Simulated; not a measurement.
**TiO2: interstitial Cu**

Aim: put interstitial Cu into a supercell of TiO2, relax it, and see where its spin, its levels and any extra charge sit.

Program: an electronic-structure code. Level of theory: DFT PBE, scalar-relativistic, plane waves, PAW. These are calculated values, not measurements.

## 1. The structure to begin with

It takes space group Pbcn (No. 60, orthorhombic). Conventional cell: a = 4.515 Å, b = 5.497 Å, c = 4.939 Å, α = 90.00°, β = 90.00°, γ = 90.00°. Ti (site symmetry 2) has 6 O at 1.89 to 2.05 Å as nearest neighbours. Around O (site symmetry 1) lie 3 Ti at 1.89 to 2.05 Å.

Structure file:

```cif
data_structure
_symmetry_space_group_name_H-M 'Pbcn'
_symmetry_Int_Tables_number 60
_cell_length_a 4.5150
_cell_length_b 5.4970
_cell_length_c 4.9390
_cell_angle_alpha 90.000
_cell_angle_beta 90.000
_cell_angle_gamma 90.000
_cell_volume 122.58
loop_
_atom_site_label
_atom_site_type_symbol
_atom_site_symmetry_multiplicity
_atom_site_Wyckoff_symbol
_atom_site_fract_x
_atom_site_fract_y
_atom_site_fract_z
_atom_site_occupancy
Ti1 Ti 4 c 0.00000 0.17100 0.75000 1
O1 O 8 d 0.28600 0.37600 0.91200 1
```

The runs take a perfect supercell of 48 atoms; the defect goes to fractional position (0.833, 0.667, 0.667).

## 2. The perfect supercell

input.yaml

```yaml
crystal:
  lattice:
    - [-4.515, 5.497, 4.939]
    - [4.515, -5.497, 4.939]
    - [4.515, 5.497, -4.939]
  atoms:
    - { symbol: Ti, position: [0.2105, 0.125, 0.0855] }
    - { symbol: Ti, position: [0.7105, 0.625, 0.0855] }
    - { symbol: Ti, position: [0.7105, 0.125, 0.5855] }
    - { symbol: Ti, position: [0.2105, 0.625, 0.5855] }
    - { symbol: Ti, position: [0.0395, 0.125, 0.4145] }
    - { symbol: Ti, position: [0.5395, 0.625, 0.4145] }
    - { symbol: Ti, position: [0.5395, 0.125, 0.9145] }
    - { symbol: Ti, position: [0.0395, 0.625, 0.9145] }
    - { symbol: Ti, position: [0.7895, 0.375, 0.4145] }
    - { symbol: Ti, position: [0.2895, 0.875, 0.4145] }
    - { symbol: Ti, position: [0.2895, 0.375, 0.9145] }
    - { symbol: Ti, position: [0.7895, 0.875, 0.9145] }
    - { symbol: Ti, position: [0.9605, 0.375, 0.0855] }
    - { symbol: Ti, position: [0.4605, 0.875, 0.0855] }
    - { symbol: Ti, position: [0.4605, 0.375, 0.5855] }
    - { symbol: Ti, position: [0.9605, 0.875, 0.5855] }
    - { symbol: O, position: [0.394, 0.349, 0.331] }
    - { symbol: O, position: [0.894, 0.849, 0.331] }
    - { symbol: O, position: [0.894, 0.349, 0.831] }
    - { symbol: O, position: [0.394, 0.849, 0.831] }
    - { symbol: O, position: [0.018, 0.063, 0.169] }
    - { symbol: O, position: [0.518, 0.563, 0.169] }
    - { symbol: O, position: [0.518, 0.063, 0.669] }
    - { symbol: O, position: [0.018, 0.563, 0.669] }
    - { symbol: O, position: [0.856, 0.187, 0.455] }
    - { symbol: O, position: [0.356, 0.687, 0.455] }
    - { symbol: O, position: [0.356, 0.187, 0.955] }
    - { symbol: O, position: [0.856, 0.687, 0.955] }
    - { symbol: O, position: [0.732, 0.401, 0.045] }
    - { symbol: O, position: [0.232, 0.901, 0.045] }
    - { symbol: O, position: [0.232, 0.401, 0.545] }
    - { symbol: O, position: [0.732, 0.901, 0.545] }
    - { symbol: O, position: [0.606, 0.151, 0.169] }
    - { symbol: O, position: [0.106, 0.651, 0.169] }
    - { symbol: O, position: [0.106, 0.151, 0.669] }
    - { symbol: O, position: [0.606, 0.651, 0.669] }
    - { symbol: O, position: [0.982, 0.437, 0.331] }
    - { symbol: O, position: [0.482, 0.937, 0.331] }
    - { symbol: O, position: [0.482, 0.437, 0.831] }
    - { symbol: O, position: [0.982, 0.937, 0.831] }
    - { symbol: O, position: [0.144, 0.313, 0.045] }
    - { symbol: O, position: [0.644, 0.813, 0.045] }
    - { symbol: O, position: [0.644, 0.313, 0.545] }
    - { symbol: O, position: [0.144, 0.813, 0.545] }
    - { symbol: O, position: [0.268, 0.099, 0.455] }
    - { symbol: O, position: [0.768, 0.599, 0.455] }
    - { symbol: O, position: [0.768, 0.099, 0.955] }
    - { symbol: O, position: [0.268, 0.599, 0.955] }
basis:
  ecutwfc: 420
  fft_grid_basis: typed
kpoints:
  mp_grid: { grid: [2, 2, 2] }
hamiltonian:
  xc: pbe
  pseudopotentials: { kind: paw }
scf:
  occupations: { method: gaussian, width: 0.05 }
output:
  forces: true
  stress: false
  eigenvalues: true
  bader: false
  write_density: true
  volumetric_format: npy
```

The run is started by

```bash
> dft run input.yaml --threads 4 --pin off --max-ram 10240MiB --backend cpu --events-out ev --progress --plain --runs-dir out
```

Output, cut to the lines that bear on the results:

```text
Warning: RAYON_NUM_THREADS=4 ignored (pool sized by the plan → 4); use --threads N
[...]
Pseudopotentials: kind: paw
Pseudopotential: Ti, paw, valence charge 12, recommended cutoff 420 eV (normal), Ti.paw
Pseudopotential: O, paw, valence charge 6, recommended cutoff 420 eV (normal), O.paw
Functional definition: PBE
[...]
Crystal: 48 atoms, lattice volume = 490.323 Å³
Basis set: ecut = 420 eV, 9621 PW (Γ), exchange–correlation on 120×120×120 points (8 copies of the dense FFT grid, shifted against one another)
Bands: 240, of which v1, the nominal top of the filled ones, is band 192 counted from 1 (191 counted from 0)
Symmetry: 32 space group operations
Space group: Pbcn (ITA 60), of the structure as read, at distance tolerance 7.9e-5 Å
[...]
SCF iter   7: F=-58217.639517 eV  HF=-58217.639517 eV  |F-HF|=2.30e-8  |Δ(HF+E_count)|=   2.63e-7  Δρ=2.68e-6  dr2=3.97e-8  ethr=2.60e-11  ⟨swp⟩=7.8  Hψ=4026  notcnv=0
[...]
SCF converged after 7 iterations
Free energy (F): -58217.639517 eV
[...]
E sigma→0 (E₀):  -58217.639517 eV
Fermi energy:    10.479556 eV
[...]
--- Forces (eV/Å), atoms counted from 1 ---
  atom   1  Ti     0.00000000     0.09253025    -0.00000000
  atom   2  Ti    -0.00000000     0.09253025     0.00000000
  atom   3  Ti    -0.00000000     0.09253025     0.00000000
  atom   4  Ti     0.00000000     0.09253025    -0.00000000
  atom   5  Ti    -0.00000000    -0.09253025    -0.00000000
  atom   6  Ti    -0.00000000    -0.09253025     0.00000000
  atom   7  Ti    -0.00000000    -0.09253025     0.00000000
  atom   8  Ti    -0.00000000    -0.09253025    -0.00000000
[...]
--- Band table (eV; the first three rows and the last of 5) ---
[...]
```

Wall time 17 s (4 threads of Arm Neoverse N1, shared host); peak memory 2.6 GiB.

## 3. Relaxing the defect cell


input.yaml

```yaml
crystal:
  lattice:
    - [-4.515, 5.497, 4.939]
    - [4.515, -5.497, 4.939]
    - [4.515, 5.497, -4.939]
  atoms:
    - { symbol: Ti, position: [0.2105, 0.125, 0.0855] }
    - { symbol: Ti, position: [0.7105, 0.625, 0.0855] }
    - { symbol: Ti, position: [0.7105, 0.125, 0.5855] }
    - { symbol: Ti, position: [0.2105, 0.625, 0.5855] }
    - { symbol: Ti, position: [0.0395, 0.125, 0.4145] }
    - { symbol: Ti, position: [0.5422286573, 0.630477098, 0.4172911663] }
    - { symbol: Ti, position: [0.5395, 0.125, 0.9145] }
    - { symbol: Ti, position: [0.0335795969, 0.6198743387, 0.9033587079] }
    - { symbol: Ti, position: [0.7967101905, 0.3786908787, 0.4203163724] }
    - { symbol: Ti, position: [0.2895, 0.875, 0.4145] }
    - { symbol: Ti, position: [0.2895, 0.375, 0.9145] }
    - { symbol: Ti, position: [0.7904313466, 0.8784846029, 0.9123327207] }
    - { symbol: Ti, position: [0.9605, 0.375, 0.0855] }
    - { symbol: Ti, position: [0.4605, 0.875, 0.0855] }
    - { symbol: Ti, position: [0.4697833866, 0.3829495941, 0.5980691598] }
    - { symbol: Ti, position: [0.9635792595, 0.8724232541, 0.5947677038] }
    - { symbol: O, position: [0.394, 0.349, 0.331] }
    - { symbol: O, position: [0.894, 0.849, 0.331] }
    - { symbol: O, position: [0.894, 0.349, 0.831] }
    - { symbol: O, position: [0.394, 0.849, 0.831] }
    - { symbol: O, position: [0.018, 0.063, 0.169] }
    - { symbol: O, position: [0.518, 0.563, 0.169] }
    - { symbol: O, position: [0.518, 0.063, 0.669] }
    - { symbol: O, position: [0.0239519441, 0.5656388505, 0.6683267357] }
    - { symbol: O, position: [0.856, 0.187, 0.455] }
    - { symbol: O, position: [0.356, 0.687, 0.455] }
    - { symbol: O, position: [0.356, 0.187, 0.955] }
    - { symbol: O, position: [0.8559136857, 0.6801773171, 0.9483927379] }
    - { symbol: O, position: [0.732, 0.401, 0.045] }
    - { symbol: O, position: [0.232, 0.901, 0.045] }
    - { symbol: O, position: [0.232, 0.401, 0.545] }
    - { symbol: O, position: [0.731129261, 0.8987535695, 0.5392652566] }
    - { symbol: O, position: [0.606, 0.151, 0.169] }
    - { symbol: O, position: [0.106, 0.651, 0.169] }
    - { symbol: O, position: [0.106, 0.151, 0.669] }
    - { symbol: O, position: [0.6101809088, 0.653198692, 0.6729009238], spin: 0.5 }
    - { symbol: O, position: [0.982, 0.437, 0.331] }
    - { symbol: O, position: [0.482, 0.937, 0.331] }
    - { symbol: O, position: [0.482, 0.437, 0.831] }
    - { symbol: O, position: [0.979974362, 0.9344386866, 0.8333525637], spin: 0.5 }
    - { symbol: O, position: [0.144, 0.313, 0.045] }
    - { symbol: O, position: [0.644, 0.813, 0.045] }
    - { symbol: O, position: [0.6361040975, 0.3111760097, 0.5429039048] }
    - { symbol: O, position: [0.1391756337, 0.8131267562, 0.5425440926] }
    - { symbol: O, position: [0.268, 0.099, 0.455] }
    - { symbol: O, position: [0.7553379527, 0.5952198425, 0.4543472032], spin: 0.5 }
    - { symbol: O, position: [0.768, 0.099, 0.955] }
    - { symbol: O, position: [0.268, 0.599, 0.955] }
    - { symbol: Cu, position: [0.8315575527, 0.6711739736, 0.6709224006], spin: 0.5 }
magnetization:
  spin_polarized: true
basis:
  ecutwfc: 420
  fft_grid_basis: typed
kpoints:
  mp_grid: { grid: [2, 2, 2] }
hamiltonian:
  xc: pbe
  pseudopotentials: { kind: paw }
scf:
  occupations: { method: gaussian, width: 0.05 }
output:
  forces: true
  stress: false
  eigenvalues: false
  bader: false
  write_density: false
  volumetric_format: npy
  populations: true
relax:
  adjacent_minimum: "off"
  max_steps: 30
  f_tol: 0.05
```

The run is started by

```bash
> dft run input.yaml --threads 4 --pin off --max-ram 10240MiB --backend cpu --events-out ev --progress --plain --runs-dir out
```

Output:

```text
settings of this run that can trade accuracy for cost: output.eigenvalues: false. Do not mix this run's numbers with those of runs without the same settings; the input reference describes each key
Warning: RAYON_NUM_THREADS=4 ignored (pool sized by the plan → 4); use --threads N
Engine: dft, aarch64-unknown-linux-gnu
[... 3 set-up lines as earlier in the session ...]
Pseudopotential: Cu, paw, valence charge 19, recommended cutoff 420 eV (normal), Cu.paw
[... 1 set-up line as earlier in the session ...]
  parameter kappa = 0.804
  parameter beta = 0.06672455060314922
  exchange = pbe_x(kappa = kappa, mu = beta*pi^2/3)
  correlation = pbe_c(beta = beta)
Crystal: 49 atoms, lattice volume = 490.323 Å³
Basis set: ecut = 420 eV, 9621 PW (Γ), exchange–correlation on 120×120×120 points (8 copies of the dense FFT grid, shifted against one another)
Bands: 252, of which v1, the nominal top of the filled ones, is band 202 counted from 1 (201 counted from 0)
Symmetry: 1 space group operations
Space group: P1 (ITA 1), of the structure as read, at distance tolerance 7.9e-5 Å
Magnetic group: BNS 1.1 (UNI 1), of the structure as read, at distance tolerance 7.9e-5 Å
k-points: 8
Non-local potential: Ti, projectors of the file, l = 0: 3, l = 1: 2, l = 2: 3, l = 3: 1
Non-local potential: O, projectors of the file, l = 0: 2, l = 1: 2, l = 2: 1
Non-local potential: Cu, projectors of the file, l = 0: 3, l = 1: 2, l = 2: 3, l = 3: 1
PAW form: soft (Blöchl's): semilocal exchange-correlation on the pseudo side does not see the compensation charge
PAW one-centre angular grid: Ti, 590 points (default); XC on 64 Gauss nodes
PAW one-centre angular grid: O, 110 points (default); XC on 64 Gauss nodes
PAW one-centre angular grid: Cu, 590 points (default); XC on 64 Gauss nodes
Initial density: superposition of atomic densities (chi_scale 0.1, normalization cell, long waves kept (reshape's long-wave potential 0.31 eV rms))
Starting moments: Σ|m| = 2 μB on 4 of 49 sites
Initial wavefunctions: pseudopotential atomic-orbital guess
Functional: x = pbe(κ = 0.804, μ = 0.2195149727645171), c = pbe(β = 0.06672455060314922)
SCF iter   1: F=—  HF=-64829.689540 eV  |F-HF|=—  |Δ(HF+E_count)|=         —  Δρ=3.78e-2 (↑3.78e-2 ↓3.74e-2)  dr2=3.24e1  dr2_m=4.23e-1  M=0.337 μB ∫|m|=0.571 μB  β_m=0.30  ethr=3.10e-3  ⟨swp⟩=5.0  Hψ=13092  notcnv=0  defer=59
Mixer restart at iter 1: flushing history
preconditioner: auto → Kerker (q_TF=auto, 2.641 Å⁻¹)  [metal: Δε(μ)=0.025 eV  Ē_g=9.854 eV  σ=0.050 eV  W_gap=0.26  n_scr=154 (ndim 8)  ℏωp=27.4 eV  f_vac=0.000  D(μ)=12.73/eV (n_scr^D=74)]
spin=Collinear: Kerker preconditioning applied to the charge; magnetization (m = ρ↑ − ρ↓) channel mixes plain (no charge-response kernel on spin).
SCF iter   2: F=—  HF=-64828.990741 eV  |F-HF|=—  |Δ(HF+E_count)|=   6.99e-1  Δρ=2.51e-2 (↑2.22e-2 ↓2.51e-2)  dr2=1.23e1  dr2_m=2.72e-1  M=0.279 μB ∫|m|=0.433 μB  β_m=0.43  ethr=3.10e-3  ⟨swp⟩=2.2  Hψ=8002  notcnv=0  defer=638
SCF iter   3: F=—  HF=-64833.867371 eV  |F-HF|=—  |Δ(HF+E_count)|=    4.88e0  Δρ=1.63e-2 (↑1.47e-2 ↓1.63e-2)  dr2=7.12e0  dr2_m=8.41e-2  M=0.260 μB ∫|m|=0.331 μB  β_m=0.50  ethr=3.05e-3  ⟨swp⟩=2.0  Hψ=5905  notcnv=0  defer=638
SCF iter   4: F=—  HF=-64835.405936 eV  |F-HF|=—  |Δ(HF+E_count)|=    1.54e0  Δρ=9.74e-3 (↑9.74e-3 ↓8.56e-3)  dr2=2.63e0  dr2_m=1.98e-2  M=0.433 μB ∫|m|=0.462 μB  β_m=0.51  ethr=1.77e-3  ⟨swp⟩=2.1  Hψ=6808  notcnv=0  defer=552
SCF iter   5: F=—  HF=-64834.936373 eV  |F-HF|=—  |Δ(HF+E_count)|=   4.70e-1  Δρ=5.23e-3 (↑5.23e-3 ↓4.84e-3)  dr2=6.82e-1  dr2_m=3.76e-3  M=0.494 μB ∫|m|=0.539 μB  β_m=0.65  ethr=6.53e-4  ⟨swp⟩=2.0  Hψ=6371  notcnv=0  defer=562
SCF iter   6: F=—  HF=-64835.168542 eV  |F-HF|=—  |Δ(HF+E_count)|=   2.32e-1  Δρ=5.17e-3 (↑5.17e-3 ↓2.80e-3)  dr2=5.39e-1  dr2_m=1.58e-2  M=0.734 μB ∫|m|=0.799 μB  β_m=0.62  ethr=1.69e-4  ⟨swp⟩=2.2  Hψ=7172  notcnv=0  defer=555
[... 120 lines left out ...]
    - { symbol: O, position: [0.40294837836978775, 0.846274900248058, 0.8250533722840762] }
    - { symbol: O, position: [0.015181271745236112, 0.07652749988565666, 0.1731491870405017] }
    - { symbol: O, position: [0.5181143674775922, 0.5741389777625984, 0.17309529385375644] }
    - { symbol: O, position: [0.5170398952010379, 0.07626749133195562, 0.672301905119236] }
    - { symbol: O, position: [0.028414439371841856, 0.5640232865870535, 0.6731523063243703] }
    - { symbol: O, position: [0.8460184182484998, 0.17066201806322984, 0.4375924180336397] }
    - { symbol: O, position: [0.34991666901825674, 0.6772098689726349, 0.44296760735255525] }
    - { symbol: O, position: [0.34720317557918534, 0.17540383693768632, 0.9426724967772577] }
    - { symbol: O, position: [0.8531569232716208, 0.6795830708630801, 0.9535423842943235] }
    - { symbol: O, position: [0.7297117367358091, 0.40494241774570405, 0.05675419989682348] }
    - { symbol: O, position: [0.22943496443326444, 0.9066237755159194, 0.050965452324907234] }
    - { symbol: O, position: [0.2329431901485575, 0.4039652060509888, 0.5542384878695843] }
    - { symbol: O, position: [0.7288941718765429, 0.9042173345420539, 0.5522718711440741] }
    - { symbol: O, position: [0.5937632132807729, 0.15220968543068988, 0.16735100669172395] }
    - { symbol: O, position: [0.09979387796509598, 0.6567917390774963, 0.17834868998250553] }
    - { symbol: O, position: [0.10070512837644108, 0.15904989995694013, 0.6732355125617961] }
    - { symbol: O, position: [0.5979494771207878, 0.6586810855576566, 0.6770574246658159] }
    - { symbol: O, position: [0.98454693889713, 0.4238071931034195, 0.3224618108271369] }
    - { symbol: O, position: [0.47744700619997654, 0.9251237873641465, 0.3253721928104256] }
    - { symbol: O, position: [0.4838250779350891, 0.4263224217014454, 0.8251026151413825] }
    - { symbol: O, position: [0.9817670582535594, 0.9435098433757129, 0.8300458841543978] }
    - { symbol: O, position: [0.15253399623436645, 0.3287300974355745, 0.05607567298764112] }
    - { symbol: O, position: [0.6469892706317026, 0.8263028950354578, 0.06076324177031883] }
    - { symbol: O, position: [0.6475625669115241, 0.3199769110919927, 0.5485642115565698] }
    - { symbol: O, position: [0.14874631627777243, 0.8241046599221666, 0.5581282480284674] }
    - { symbol: O, position: [0.2670463459660851, 0.09348845597872373, 0.44159691845407384] }
    - { symbol: O, position: [0.7677378204610275, 0.5892448036629, 0.436674828561314] }
    - { symbol: O, position: [0.764455966141967, 0.09906906483821631, 0.9431837629056571] }
    - { symbol: O, position: [0.2723360957058808, 0.5938017451918316, 0.94507035632178] }
    - { symbol: Cu, position: [0.8522855317960183, 0.64971123282783, 0.7092306257584877] }
--- Löwdin populations: 49 sites ---
  site symbol       q [e]    m [muB]
     0     Ti     10.6493     0.0616
     1     Ti     10.6595     0.0379
     2     Ti     10.6480     0.0519
     3     Ti     10.6598     0.0322
     4     Ti     10.6545     0.0393
     5     Ti     10.6539     0.0209
     6     Ti     10.6536     0.0243
     7     Ti     10.7553     0.2251
     8     Ti     10.7084     0.0628
     9     Ti     10.6516     0.0413
    10     Ti     10.6511     0.0462
    11     Ti     10.7124     0.0601
    12     Ti     10.6689     0.0959
    13     Ti     10.6706     0.1092
    14     Ti     10.6608     0.0451
    15     Ti     10.6865     0.0471
    16      O      6.6422    -0.0020
    17      O      6.6392    -0.0022
    18      O      6.6367    -0.0052
    19      O      6.6439    -0.0023
    20      O      6.6402    -0.0034
    21      O      6.6359    -0.0011
    22      O      6.6355    -0.0014
    23      O      6.7175    -0.0066
    24      O      6.6378    -0.0032
    25      O      6.6379    -0.0010
    26      O      6.6346    -0.0018
    27      O      6.7136    -0.0069
    28      O      6.6411    -0.0023
    29      O      6.6442    -0.0062
    30      O      6.6364    -0.0019
    31      O      6.6450    -0.0019
    32      O      6.6168    -0.0047
    33      O      6.6272    -0.0027
    34      O      6.6353    -0.0031
    35      O      6.7173    -0.0023
    36      O      6.6323    -0.0049
    37      O      6.6363    -0.0037
    38      O      6.6454    -0.0022
    39      O      6.7245    -0.0034
    40      O      6.6355    -0.0034
    41      O      6.6257    -0.0051
    42      O      6.7011    -0.0033
    43      O      6.6515    -0.0024
    44      O      6.6397    -0.0028
    45      O      6.7261    -0.0027
    46      O      6.6171    -0.0039
    47      O      6.6232    -0.0028
    48     Cu     18.0656    -0.0036
  spilling = 0.003359 (of n_electrons = 403.000000)
settings of this run that can trade accuracy for cost: output.eigenvalues: false. Do not mix this run's numbers with those of runs without the same settings; the input reference describes each key
```

It took 20 min on 4 threads of Arm Neoverse N1, shared host; peak memory 3.5 GiB.

| step | energy from step 1 (eV) | largest force component (eV/Å) |
| --- | --- | --- |
| 1 | 0.000 | 8.818 |
| 2 | -3.383 | 4.621 |
| 3 | -4.766 | 1.293 |
| 4 | -4.936 | 0.370 |
| 5 | -4.971 | 0.107 |
| 6 | -4.977 | 0.068 |
| 7 | -4.977 | 0.053 |
| 8 | -4.978 | 0.029 |

(Continued in part 2 of 4.)
